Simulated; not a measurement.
**GaFe3: magnetic states**

Aim, for GaFe3: sweep the held total moment.

Method: DFT PBE, scalar-relativistic, plane waves, PAW.

1 further run of the same task is left out (it didn't finish).

**1. The system as given**

Symmetry: Pm-3m, No. 221, cubic system. The conventional cell has a = 3.701 Å, b = 3.701 Å, c = 3.701 Å, α = 90.00°, β = 90.00°, γ = 90.00°. Around Ga (site symmetry m-3m) lie 12 Fe at 2.62 Å. Fe (site symmetry 4/mmm) has 4 Ga at 2.62 Å and 8 Fe at 2.62 Å as nearest neighbours.

Structure file:

```
CELL_PARAMETERS angstrom
3.70100 0.00000 0.00000
0.00000 3.70100 0.00000
0.00000 0.00000 3.70100
ATOMIC_POSITIONS crystal
Ga 0.00000 0.00000 0.00000
Fe 0.00000 0.50000 0.50000
Fe 0.50000 0.00000 0.50000
Fe 0.50000 0.50000 0.00000
```

Source of the structure: the Crystallography Open Database. It is taken as it stands there.

**2. The base run, which the others are set against**

input.yaml

```yaml
crystal:
  lattice:
    - [3.701, 0.0, 0.0]
    - [0.0, 3.701, 0.0]
    - [0.0, 0.0, 3.701]
  atoms:
    - { symbol: Ga, position: [0.0, 0.0, 0.0], spin: -0.13 }
    - { symbol: Fe, position: [0.0, 0.5, 0.5], spin: 2.67 }
    - { symbol: Fe, position: [0.5, 0.0, 0.5], spin: 2.67 }
    - { symbol: Fe, position: [0.5, 0.5, 0.0], spin: 2.67 }
basis:
  ecutwfc: 420
kpoints:
  mp_grid: { grid: [12, 12, 12] }
hamiltonian:
  xc: pbe
scf:
  occupations: { method: gaussian, width: 0.1 }
output:
  forces: true
  stress: true
  eigenvalues: true
  populations: true
  write_density: true
  write_potential: true
  elf: true
  volumetric_format: npy
magnetization:
  spin_polarized: true
```

Its results, from an earlier run: -4306.2365 eV/atom at zero smearing, pressure -5.88 GPa, largest force 0.000 eV/Å, no gap on the mesh, site moments Ga -0.12, Fe +2.43 (×3) μB, in 12 SCF cycles and 37 s.

**3. Held total moment: 0 μB**

input.yaml

```yaml
crystal:
  lattice:
    - [3.701, 0.0, 0.0]
    - [0.0, 3.701, 0.0]
    - [0.0, 0.0, 3.701]
  atoms:
    - { symbol: Ga, position: [0.0, 0.0, 0.0] }
    - { symbol: Fe, position: [0.0, 0.5, 0.5] }
    - { symbol: Fe, position: [0.5, 0.0, 0.5] }
    - { symbol: Fe, position: [0.5, 0.5, 0.0] }
basis:
  ecutwfc: 420
kpoints:
  mp_grid: { grid: [12, 12, 12] }
hamiltonian:
  xc: pbe
scf:
  occupations: { method: gaussian, width: 0.1 }
  lower_state_search: "off"
output:
  forces: true
  stress: true
  eigenvalues: true
magnetization:
  spin_polarized: true
  initial_magnetization: 0.0
  spin_locking: { lock_magnetization: hard }
```

The run is started by

```
> dft run input.yaml --threads 1 --pin off --max-ram 2560MiB --backend cpu --events-out ev --progress --plain --runs-dir out
```

Standard output, shortened:

```text
Warning: output.stress: scf.convergence.dr2_threshold = 1e-7 eV (the SCF's general default) is looser than the 4e-10 eV advised for a printed stress (1e-10 eV for each atom of the cell: 4). What an SCF threshold leaves in a stress goes as its square root, and in the free energy as the [...]
Warning: RAYON_NUM_THREADS=1 ignored (pool sized by the plan → 1); use --threads N
[...]
Pseudopotentials: kind: paw
Pseudopotential: Ga, paw, valence charge 13, recommended cutoff 420 eV (normal), Ga.paw
Pseudopotential: Fe, paw, valence charge 16, recommended cutoff 420 eV (normal), Fe.paw
Functional definition: PBE
[...]
Crystal: 4 atoms, lattice volume = 50.694 Å³
Basis set: ecut = 420 eV, 1021 PW (Γ), exchange–correlation on 50×50×50 points (8 copies of the dense FFT grid, shifted against one another)
Bands: 37, of which v1, the nominal top of the filled ones, is band 31 counted from 1 (30 counted from 0)
Symmetry: 48 space group operations
Space group: Pm-3m (ITA 221), of the structure as read, at distance tolerance 3.7e-5 Å
k-points: 84 of 1728
[...]
SCF iter   1: F=—  HF=-17223.725307 eV  |F-HF|=—  |Δ(HF+E_count)|=         —  Δρ=2.16e-2 (↑2.16e-2 ↓2.16e-2)  dr2=1.17e0  dr2_m=0.00e0  M=0.000 μB ∫|m|=0.000 μB  β_m=0.30  ethr=1.92e-3  ⟨swp⟩=1.0  Hψ=13596  notcnv=0
[...]
spin=Collinear: Kerker preconditioning applied to the charge; magnetization (m = ρ↑ − ρ↓) channel mixes plain (no charge-response kernel on spin).
[...]
SCF iter  11: F=-17223.156913 eV  HF=-17223.156913 eV  |F-HF|=1.69e-8  |Δ(HF+E_count)|=   2.66e-8  Δρ=4.03e-6 (↑4.03e-6 ↓4.03e-6)  dr2=2.20e-8  dr2_m=0.00e0  M=0.000 μB ∫|m|=0.000 μB  ethr=1.64e-10  ⟨swp⟩=5.6  Hψ=11031  notcnv=0
[...]
SCF converged after 11 iterations
Stability checked in part: among states of this total moment the steps that led to this state did not find it unstable. No probe was made; neither looks for a lower state of another moment (fixed_total_moment; see scf.lower_state_search)
Magnetization: 0.0000 μB (30.5000 up, 30.5000 down)
Absolute magnetization: 0.0000 μB (∫|ρ↑−ρ↓|)
Spin contamination: 0.0000 ħ² per cell (⟨S²⟩ above its minimum at these occupations)
Per-site moments (μB) at R_I (Å): [(0.0, 1.0795134063332077), (0.0, 1.0795134063332077), (0.0, 1.0795134063332077), (0.0, 1.0795134063332077)]
Free energy (F): -17223.156913 eV
[...]
E sigma→0 (E₀):  -17223.122009 eV
Entropy (-TS):   -0.069809 eV (-17.452 meV/atom)
Fermi energy:    15.977333 (↑ 15.977333, ↓ 15.977333) eV
[...]
--- Forces (eV/Å), atoms counted from 1 ---
  atom   1  Ga    -0.00000000     0.00000000     0.00000000
  atom   2  Fe     0.00000000    -0.00000000    -0.00000000
  atom   3  Fe     0.00000000    -0.00000000    -0.00000000
  atom   4  Fe     0.00000000    -0.00000000     0.00000000
[...]
--- Stress (GPa, compression-positive) ---
      -19.706874      -0.000000       0.000000
        0.000000     -19.706874       0.000000
        0.000000       0.000000     -19.706874
  P = ⅓ Tr σ = -19.7069 GPa (-197.069 kbar)
--- Band table (eV; the first three rows and the last of 168) ---
[...]
```

Wall time 12 s (1 thread of Arm Neoverse V1, shared host); peak memory 0.45 GiB.

Result: -4305.7805 eV/atom at zero smearing, pressure -19.71 GPa and no gap on the mesh. The log warns that no starting moments were given.

**4. Held total moment set to 1.88 μB**

Edit input.yaml of step 3 so:

```diff
@@ -25,3 +25,3 @@
   spin_polarized: true
-  initial_magnetization: 0.0
+  initial_magnetization: 1.88
   spin_locking: { lock_magnetization: hard }
```

The run is started by

```
> dft run input.yaml --threads 1 --pin off --max-ram 2560MiB --backend cpu --events-out ev --progress --plain --runs-dir out
```

Standard output, shortened:

```text
[...]
SCF converged after 15 iterations
Stability checked in part: among states of this total moment the steps that led to this state did not find it unstable. No probe was made; neither looks for a lower state of another moment (fixed_total_moment; see scf.lower_state_search)
Magnetization: 1.8800 μB (31.4400 up, 29.5600 down)
Absolute magnetization: 2.2611 μB (∫|ρ↑−ρ↓|, with the PAW one-centre terms)
Spin contamination: 0.3469 ħ² per cell (⟨S²⟩ above its minimum at these occupations)
Per-site moments (μB) at R_I (Å): [(-0.060323092263049626, 1.0795134063332077), (0.6802403659780152, 1.0795134063332077), (0.6802403659780152, 1.0795134063332077), (0.6802403659780141, 1.0795134063332077)]
Free energy (F): -17223.461341 eV
[...]
E sigma→0 (E₀):  -17223.436253 eV
Entropy (-TS):   -0.050177 eV (-12.544 meV/atom)
Fermi energy:    16.012757 (↑ 15.746038, ↓ 16.279475) eV
[...]
--- Forces (eV/Å), atoms counted from 1 ---
  atom   1  Ga    -0.00000000     0.00000000    -0.00000000
  atom   2  Fe     0.00000000     0.00000000     0.00000000
  atom   3  Fe    -0.00000000    -0.00000000     0.00000000
  atom   4  Fe     0.00000000    -0.00000000    -0.00000000
[...]
--- Stress (GPa, compression-positive) ---
      -17.880385       0.000000       0.000000
        0.000000     -17.880385       0.000000
        0.000000       0.000000     -17.880385
  P = ⅓ Tr σ = -17.8804 GPa (-178.804 kbar)
--- Band table (eV; the first three rows and the last of 168) ---
[...]
```

It took 33 s on 1 thread of Arm Neoverse V1, shared host; peak memory 0.48 GiB.

Read-out: -4305.8591 eV/atom at zero smearing, pressure -17.88 GPa and no gap on the mesh. Site moments in spheres: Ga -0.06, Fe +0.68 (×3) μB; cell moment 1.88 μB.

**5. Held total moment set to 3.75 μB**

Edit input.yaml of step 4 so:

```diff
@@ -25,3 +25,3 @@
   spin_polarized: true
-  initial_magnetization: 1.88
+  initial_magnetization: 3.75
   spin_locking: { lock_magnetization: hard }
```

The run is started by

```
> dft run input.yaml --threads 1 --pin off --max-ram 2560MiB --backend cpu --events-out ev --progress --plain --runs-dir out
```

Standard output, shortened:

```text
Warning: output.stress: scf.convergence.dr2_threshold = 1e-7 eV (the SCF's general default) is looser than the 4e-10 eV advised for a printed stress (1e-10 eV for each atom of the cell: 4). What an SCF threshold leaves in a stress goes as its square root, and in the free energy as the [...]
Warning: RAYON_NUM_THREADS=1 ignored (pool sized by the plan → 1); use --threads N
[...]
Pseudopotentials: kind: paw
Pseudopotential: Ga, paw, valence charge 13, recommended cutoff 420 eV (normal), Ga.paw
Pseudopotential: Fe, paw, valence charge 16, recommended cutoff 420 eV (normal), Fe.paw
Functional definition: PBE
[...]
Crystal: 4 atoms, lattice volume = 50.694 Å³
Basis set: ecut = 420 eV, 1021 PW (Γ), exchange–correlation on 50×50×50 points (8 copies of the dense FFT grid, shifted against one another)
Bands: 39, of which v1, the nominal top of the filled ones, is band 31 counted from 1 (30 counted from 0)
Symmetry: 48 space group operations
Space group: Pm-3m (ITA 221), of the structure as read, at distance tolerance 3.7e-5 Å
[...]
Magnetization: 3.7500 μB (32.3750 up, 28.6250 down)
Absolute magnetization: 4.2721 μB (∫|ρ↑−ρ↓|, with the PAW one-centre terms)
Spin contamination: 0.1244 ħ² per cell (⟨S²⟩ above its minimum at these occupations)
Per-site moments (μB) at R_I (Å): [(-0.09634708221144907, 1.0795134063332077), (1.3267731904011488, 1.0795134063332077), (1.32677319040115, 1.0795134063332077), (1.3267731904011493, 1.0795134063332077)]
Free energy (F): -17224.061135 eV
[...]
E sigma→0 (E₀):  -17224.043785 eV
Entropy (-TS):   -0.034700 eV (-8.675 meV/atom)
Fermi energy:    16.104336 (↑ 15.762356, ↓ 16.446317) eV
[...]
--- Forces (eV/Å), atoms counted from 1 ---
  atom   1  Ga    -0.00000000    -0.00000000    -0.00000000
  atom   2  Fe     0.00000000     0.00000000     0.00000000
  atom   3  Fe     0.00000000    -0.00000000    -0.00000000
  atom   4  Fe     0.00000000    -0.00000000    -0.00000000
[...]
--- Stress (GPa, compression-positive) ---
      -15.517609      -0.000000      -0.000000
       -0.000000     -15.517609       0.000000
        0.000000       0.000000     -15.517609
  P = ⅓ Tr σ = -15.5176 GPa (-155.176 kbar)
--- Band table (eV; the first three rows and the last of 168) ---
[...]
```

It took 39 s on 1 thread of Arm Neoverse V1, shared host; peak memory 0.51 GiB.

Read-out: -4306.0109 eV/atom at zero smearing, pressure -15.52 GPa and no gap on the mesh. Site moments in spheres: Ga -0.10, Fe +1.33 (×3) μB; cell moment 3.75 μB.

**6. Held total moment set to 5.62 μB**

Edit input.yaml of step 5 so:

```diff
@@ -25,3 +25,3 @@
   spin_polarized: true
-  initial_magnetization: 3.75
+  initial_magnetization: 5.62
   spin_locking: { lock_magnetization: hard }
```

The run is started by

```
> dft run input.yaml --threads 1 --pin off --max-ram 2560MiB --backend cpu --events-out ev --progress --plain --runs-dir out
```

Standard output, shortened:

```text
Warning: output.stress: scf.convergence.dr2_threshold = 1e-7 eV (the SCF's general default) is looser than the 4e-10 eV advised for a printed stress (1e-10 eV for each atom of the cell: 4). What an SCF threshold leaves in a stress goes as its square root, and in the free energy as the [...]
Warning: RAYON_NUM_THREADS=1 ignored (pool sized by the plan → 1); use --threads N
[...]
Pseudopotentials: kind: paw
Pseudopotential: Ga, paw, valence charge 13, recommended cutoff 420 eV (normal), Ga.paw
Pseudopotential: Fe, paw, valence charge 16, recommended cutoff 420 eV (normal), Fe.paw
Functional definition: PBE
[...]
Crystal: 4 atoms, lattice volume = 50.694 Å³
Basis set: ecut = 420 eV, 1021 PW (Γ), exchange–correlation on 50×50×50 points (8 copies of the dense FFT grid, shifted against one another)
Bands: 40, of which v1, the nominal top of the filled ones, is band 31 counted from 1 (30 counted from 0)
Symmetry: 48 space group operations
Space group: Pm-3m (ITA 221), of the structure as read, at distance tolerance 3.7e-5 Å
[...]
Magnetization: 5.6200 μB (33.3100 up, 27.6900 down)
Absolute magnetization: 6.2030 μB (∫|ρ↑−ρ↓|, with the PAW one-centre terms)
Spin contamination: 0.1392 ħ² per cell (⟨S²⟩ above its minimum at these occupations)
Per-site moments (μB) at R_I (Å): [(-0.11373026100822611, 1.0795134063332077), (1.957105963058919, 1.0795134063332077), (1.9571059630589187, 1.0795134063332077), (1.957105963058919, 1.0795134063332077)]
Free energy (F): -17224.654574 eV
[...]
E sigma→0 (E₀):  -17224.641782 eV
Entropy (-TS):   -0.025584 eV (-6.396 meV/atom)
Fermi energy:    16.192597 (↑ 15.911381, ↓ 16.473813) eV
[...]
--- Forces (eV/Å), atoms counted from 1 ---
  atom   1  Ga    -0.00000000     0.00000000    -0.00000000
  atom   2  Fe     0.00000000     0.00000000    -0.00000000
  atom   3  Fe     0.00000000    -0.00000000    -0.00000000
  atom   4  Fe     0.00000000    -0.00000000     0.00000000
[...]
--- Stress (GPa, compression-positive) ---
      -11.168413       0.000000       0.000000
        0.000000     -11.168413       0.000000
        0.000000       0.000000     -11.168413
  P = ⅓ Tr σ = -11.1684 GPa (-111.684 kbar)
--- Band table (eV; the first three rows and the last of 168) ---
[...]
```

Wall time 25 s (1 thread of Arm Neoverse V1, shared host); peak memory 0.49 GiB.

Read-out: -4306.1604 eV/atom at zero smearing, pressure -11.17 GPa and no gap on the mesh. Site moments in spheres: Ga -0.11, Fe +1.96 (×3) μB; cell moment 5.62 μB.

(Part 1 of 2 ends here.)
